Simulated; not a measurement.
# C2H6FNOW: a spread of methods and bases

Aim: run C2H6FNOW under a spread of inputs, and see what each costs and gives.

Program: an electronic-structure code, Gaussian basis. Level of theory: the settings change from run to run. These are calculated values, not measurements.

## 1. The relaxed structure

An earlier PBE0-D4 in a triple-zeta def2 set relaxation fixed the geometry. W takes a core potential in def2 sets; no spin-orbit term is included.

SMILES `C[N]=[W]([CH3])(=[O])[F]`, 12 atoms, charge 0, spin multiplicity 1.

Atoms are counted from 1 here; the program's logs count them from 0.

Bond lengths: C1–N2 1.419 Å, C1–H7 1.096 Å, C1–H8 1.095 Å, C1–H9 1.095 Å, N2–W3 1.741 Å, W3–C4 2.113 Å, W3–O5 1.704 Å, W3–F6 1.877 Å, C4–H10 1.094 Å, C4–H11 1.091 Å, C4–H12 1.095 Å. Angles: N2–C1–H7 111.7°, N2–C1–H8 109.7°, N2–C1–H9 110.5°, H7–C1–H8 108.3°, H7–C1–H9 108.8°, H8–C1–H9 107.6°, C1–N2–W3 155.3°, N2–W3–C4 102.8°, N2–W3–O5 109.0°, N2–W3–F6 111.9°, C4–W3–O5 105.2°, C4–W3–F6 112.0°, O5–W3–F6 115.1°, W3–C4–H10 109.5°, W3–C4–H11 111.7°, W3–C4–H12 109.4°, H10–C4–H11 108.2°, H10–C4–H12 109.5° and more.

Geometry (Å):

```xyz
12
charge 0, multiplicity 1
C    -1.46013   -1.56149    0.67910
N    -0.61965   -0.41952    0.63723
W    -0.08402    1.12963    0.04900
C     1.80102    0.68222   -0.79370
O    -1.06281    1.59089   -1.26689
F     0.04392    2.39530    1.42866
H    -2.21988   -1.53404   -0.10987
H    -0.85881   -2.46700    0.54700
H    -1.96088   -1.63445    1.64968
H     2.47198    0.31511   -0.01136
H     1.72604   -0.08434   -1.56697
H     2.22321    1.58770   -1.24186
```

## 2. r2SCAN/x2c-TZVPPall

This run has atoms shaken by 0.03 Å.

in.yaml reads:

```yaml
crystal:
  periodic: [false, false, false]
  atoms:
    - {symbol: C, position_ang: [-1.509888, -1.517150, 0.670621]}
    - {symbol: N, position_ang: [-0.617080, -0.420167, 0.668141]}
    - {symbol: W, position_ang: [-0.036100, 1.133984, 0.022806]}
    - {symbol: C, position_ang: [1.795808, 0.663770, -0.781001]}
    - {symbol: O, position_ang: [-1.059437, 1.591675, -1.241569]}
    - {symbol: F, position_ang: [0.018699, 2.386443, 1.416759]}
    - {symbol: H, position_ang: [-2.276895, -1.540309, -0.120451]}
    - {symbol: H, position_ang: [-0.852190, -2.486223, 0.601127]}
    - {symbol: H, position_ang: [-1.972277, -1.596546, 1.666840]}
    - {symbol: H, position_ang: [2.456417, 0.309342, -0.000355]}
    - {symbol: H, position_ang: [1.757372, -0.068182, -1.520612]}
    - {symbol: H, position_ang: [2.254590, 1.607458, -1.211085]}
basis:
  gaussian: {orbitals: x2c-TZVPPall}
hamiltonian: {xc: {name: r2SCAN}}
```

Run with:

```sh
> dft run in.yaml --threads 4 --pin off --events-out ev --progress --plain --max-ram 11315MiB
```

Standard output:

```text
Functional definition: r2SCAN
  name "r2SCAN"
  cite "Furness, Kaplan, Ning, Perdew & Sun, J. Phys. Chem. Lett. 11, 8208 (2020) doi:10.1021/acs.jpclett.0c02405"
  cite "Furness, Kaplan, Ning, Perdew & Sun, J. Phys. Chem. Lett. 11, 9248 (2020) doi:10.1021/acs.jpclett.0c03077"
  parent r2scan
  parameter k0 = 0.174
  parameter k1 = 0.065
  parameter a1 = 4.9479
  exchange = r2scan_x(k0 = k0, k1 = k1, a1 = a1)
  correlation = r2scan_c
1967 factors; their error is unknown
mean field evaluation 1: about -447754.3079 eV, gradient 1.3e2 eV
mean field evaluation 2: about -447483.6599 eV, gradient 4.0e2 eV
mean field evaluation 4: about -447776.1396 eV, gradient 6.2e1 eV
mean field evaluation 8: about -447782.5997 eV, gradient 1.3e0 eV
mean field evaluation 16: about -447782.5827 eV, gradient 9.6e-3 eV
mean field -447782.58270913 eV, -16455.7063966246 hartree, gradient 5.4e-5 eV, S^2 0.000000; 0 other end points of the search recorded, 0 dependent functions left out
reference -447782.58273172 eV, -16455.7063974550 hartree; 58, 58 occupied and 278, 278 virtual orbitals, 1967 factors
Total energy: -447782.58273172 eV, -16455.7063974550 hartree
Relativity: scalar
```

It took 13 s on 4 threads of Arm Neoverse V2, shared host; peak memory 0.75 GiB.

## 3. PBE0/def2-TZVPP

This run has unrestricted orbitals, D4 dispersion.

in.yaml reads:

```yaml
crystal:
  periodic: [false, false, false]
  atoms:
    - {symbol: C, position_ang: [-1.460126, -1.561486, 0.679100]}
    - {symbol: N, position_ang: [-0.619648, -0.419518, 0.637230]}
    - {symbol: W, position_ang: [-0.084022, 1.129625, 0.049002]}
    - {symbol: C, position_ang: [1.801015, 0.682220, -0.793700]}
    - {symbol: O, position_ang: [-1.062811, 1.590885, -1.266890]}
    - {symbol: F, position_ang: [0.043916, 2.395297, 1.428656]}
    - {symbol: H, position_ang: [-2.219876, -1.534042, -0.109873]}
    - {symbol: H, position_ang: [-0.858809, -2.467000, 0.546996]}
    - {symbol: H, position_ang: [-1.960882, -1.634455, 1.649676]}
    - {symbol: H, position_ang: [2.471984, 0.315115, -0.011358]}
    - {symbol: H, position_ang: [1.726036, -0.084336, -1.566973]}
    - {symbol: H, position_ang: [2.223214, 1.587695, -1.241856]}
basis:
  gaussian: {orbitals: def2-TZVPP}
magnetization: {spin_polarized: true, initial_magnetization: 0}
hamiltonian: {xc: {name: PBE0}, dispersion: d4}
output: {forces: true}
```

Same command.

Standard output (excerpt; [...] marks lines left out):

```text
Functional definition: PBE0
  name "PBE0"
  cite "Adamo & Barone, J. Chem. Phys. 110, 6158 (1999) doi:10.1063/1.478522"
  cite "Perdew, Burke & Ernzerhof, Phys. Rev. Lett. 77, 3865 (1996) doi:10.1103/PhysRevLett.77.3865"
  parent pbe
[...]
1576 factors; their error is unknown
[...]
mean field -10249.76358563 eV, -376.6718642327 hartree, gradient 3.5e-5 eV, S^2 0.000000; 0 other end points of the search recorded, 0 dependent functions left out
[...]
reference -10249.76362119 eV, -376.6718655395 hartree; 28, 28 occupied and 267, 267 virtual orbitals, 1576 factors
Total energy: -10249.99253473 eV, -376.6802779568 hartree
Atom 0 at    -1.460126    -1.561486     0.679100 Å, force    -0.013228    -0.020533     0.004162 eV/Å
Atom 1 at    -0.619648    -0.419518     0.637230 Å, force     0.041267     0.123146    -0.042847 eV/Å
Atom 2 at    -0.084022     1.129625     0.049002 Å, force    -0.128920    -0.008588    -0.039137 eV/Å
Atom 3 at     1.801015     0.682220    -0.793700 Å, force     0.016467     0.001269    -0.000530 eV/Å
Atom 4 at    -1.062811     1.590885    -1.266890 Å, force     0.099456    -0.044958     0.140908 eV/Å
Atom 5 at     0.043916     2.395297     1.428656 Å, force    -0.005478    -0.065677    -0.069315 eV/Å
Atom 6 at    -2.219876    -1.534042    -0.109873 Å, force     0.018809    -0.004036     0.021908 eV/Å
Atom 7 at    -0.858809    -2.467000     0.546996 Å, force    -0.020475     0.020807     0.004454 eV/Å
Atom 8 at    -1.960882    -1.634455     1.649676 Å, force     0.011680    -0.003316    -0.027759 eV/Å
Atom 9 at     2.471984     0.315115    -0.011358 Å, force    -0.013308     0.007871    -0.018906 eV/Å
Atom 10 at     1.726036    -0.084336    -1.566973 Å, force     0.002840     0.015299     0.016672 eV/Å
Atom 11 at     2.223214     1.587695    -1.241856 Å, force    -0.009110    -0.021283     0.010388 eV/Å
Dipole moment:     0.233973    -0.451883     0.099748 e Å
```

It took 10 s on 4 threads of Arm Neoverse V2, shared host; peak memory 1.1 GiB.

Largest force 0.178 eV/Å, dipole 2.49 D, ⟨S²⟩ 0.000.

## 4. wB97X/def2-SVPD

Set apart from the defaults: atoms shaken by 0.15 Å, a grid of angular degree 23.

in.yaml reads:

```yaml
crystal:
  periodic: [false, false, false]
  atoms:
    - {symbol: C, position_ang: [-1.747856, -1.682634, 0.842991]}
    - {symbol: N, position_ang: [-0.752883, -0.381550, 0.579465]}
    - {symbol: W, position_ang: [0.067988, 1.173736, 0.243849]}
    - {symbol: C, position_ang: [1.646815, 0.717790, -0.692482]}
    - {symbol: O, position_ang: [-1.085826, 1.566408, -1.316109]}
    - {symbol: F, position_ang: [-0.086569, 2.230026, 1.623607]}
    - {symbol: H, position_ang: [-2.126868, -1.608275, -0.100063]}
    - {symbol: H, position_ang: [-1.020104, -2.660217, 0.311546]}
    - {symbol: H, position_ang: [-2.188728, -1.563466, 1.715800]}
    - {symbol: H, position_ang: [2.412324, 0.385263, -0.179851]}
    - {symbol: H, position_ang: [1.472720, -0.092800, -1.651585]}
    - {symbol: H, position_ang: [2.305751, 1.370088, -1.320651]}
basis:
  gaussian: {orbitals: def2-SVPD, final_grid: {core_spheres: 8, valence_spheres: 7, degree: 23}}
hamiltonian: {xc: {name: wB97X}}
```

Same command.

Standard output (excerpt; [...] marks lines left out):

```text
Functional definition: wB97X
  name "wB97X"
  cite "Chai & Head-Gordon, J. Chem. Phys. 128, 084106 (2008) doi:10.1063/1.2834918"
  cite "Becke, J. Chem. Phys. 107, 8554 (1997) doi:10.1063/1.475007"
[...]
  # The coefficients of nought are those of the uniform gas.
[...]
      + exact_x_lr(omega)
[...]
      + integral(e_c_pw_opposite_spin*poly(b97_u_opposite, 1, cos1, cos2, cos3, cos4))
1598 factors; their error is unknown
589 factors; integrals over basis functions are off by at most 1.7e-5 eV
[...]
mean field -10240.56018562 eV, -376.3336455204 hartree, gradient 4.6e-5 eV, S^2 0.000000; 0 other end points of the search recorded, 0 dependent functions left out
reference -10240.56014232 eV, -376.3336439294 hartree; 28, 28 occupied and 161, 161 virtual orbitals, 1598 factors
Total energy: -10240.56014232 eV, -376.3336439294 hartree
```

Run time: 3.1 s. Hardware: 4 threads of Arm Neoverse V2, shared host.

## 5. LC-wPBE/def2-SVP

Set apart from the defaults: atoms shaken by 0.15 Å, a point charge of 2.00 e beside it, the search for lower states set to light.

in.yaml reads:

```yaml
crystal:
  periodic: [false, false, false]
  atoms:
    - {symbol: C, position_ang: [-1.245948, -1.614731, 0.484534]}
    - {symbol: N, position_ang: [-0.825866, -0.251031, 0.510142]}
    - {symbol: W, position_ang: [-0.187692, 0.906755, 0.105818]}
    - {symbol: C, position_ang: [1.736013, 0.685580, -0.955712]}
    - {symbol: O, position_ang: [-1.122190, 1.476565, -1.184936]}
    - {symbol: F, position_ang: [-0.201974, 2.583063, 1.313015]}
    - {symbol: H, position_ang: [-2.155552, -1.418678, -0.150569]}
    - {symbol: H, position_ang: [-0.893991, -2.505882, 0.411315]}
    - {symbol: H, position_ang: [-1.841575, -1.675426, 1.630553]}
    - {symbol: H, position_ang: [2.458805, 0.268598, 0.141564]}
    - {symbol: H, position_ang: [1.583329, -0.188075, -1.747859]}
    - {symbol: H, position_ang: [2.113373, 1.635439, -1.231835]}
basis:
  gaussian: {orbitals: def2-SVP, point_charges: [{charge: 2.00, position_ang: [7.180, 0.777, -0.101]}]}
hamiltonian: {xc: {name: LC-wPBE}}
scf: {lower_state_search: light}
output: {forces: true}
```

Launched as before.

Standard output (excerpt; [...] marks lines left out):

```text
Functional definition: LC-wPBE
  name "LC-wPBE"
  cite "Vydrov & Scuseria, J. Chem. Phys. 125, 234109 (2006) doi:10.1063/1.2409292"
  cite "Heyd & Scuseria, J. Chem. Phys. 120, 7274 (2004) doi:10.1063/1.1668634"
  cite "Ernzerhof & Perdew, J. Chem. Phys. 109, 3313 (1998) doi:10.1063/1.476928"
  cite "Perdew, Burke & Ernzerhof, Phys. Rev. Lett. 77, 3865 (1996) doi:10.1103/PhysRevLett.77.3865"
  parent pbe
[...]
1434 factors; their error is unknown
440 factors; integrals over basis functions are off by at most 2.6e-5 eV
[...]
mean field -10233.54286693 eV, -376.0757638150 hartree, gradient 6.4e-6 eV, S^2 0.000000; 0 other end points of the search recorded, 0 dependent functions left out
[...]
reference -10233.54286694 eV, -376.0757638155 hartree; 28, 28 occupied and 104, 104 virtual orbitals, 1434 factors
Total energy: -10233.54286694 eV, -376.0757638155 hartree
[...]
Atom 2 at    -0.187692     0.906755     0.105818 Å, force    21.835561    45.026090   -12.019746 eV/Å
Atom 3 at     1.736013     0.685580    -0.955712 Å, force     0.126307    -5.328932     3.596797 eV/Å
Atom 4 at    -1.122190     1.476565    -1.184936 Å, force    -0.890409    -0.769299    -0.872364 eV/Å
Atom 5 at    -0.201974     2.583063     1.313015 Å, force     0.141995    -2.986942    -0.986722 eV/Å
Atom 6 at    -2.155552    -1.418678    -0.150569 Å, force     0.498656    -1.475459     0.088677 eV/Å
Atom 7 at    -0.893991    -2.505882     0.411315 Å, force     4.570599    -5.720137    -1.277139 eV/Å
Atom 8 at    -1.841575    -1.675426     1.630553 Å, force     1.642159    -0.220330    -3.289953 eV/Å
Atom 9 at     2.458805     0.268598     0.141564 Å, force    -1.716059     0.992020    -3.573599 eV/Å
Atom 10 at     1.583329    -0.188075    -1.747859 Å, force     1.081717     2.002426     1.456007 eV/Å
Atom 11 at     2.113373     1.635439    -1.231835 Å, force     0.390350     1.200469    -0.823506 eV/Å
Dipole moment:    -0.368714    -1.302301     0.328376 e Å
```

Wall time 2.2 s (4 threads of Arm Neoverse V2, shared host).

Largest force 51.465 eV/Å, dipole 6.69 D.

(Continued in part 2 of 2.)
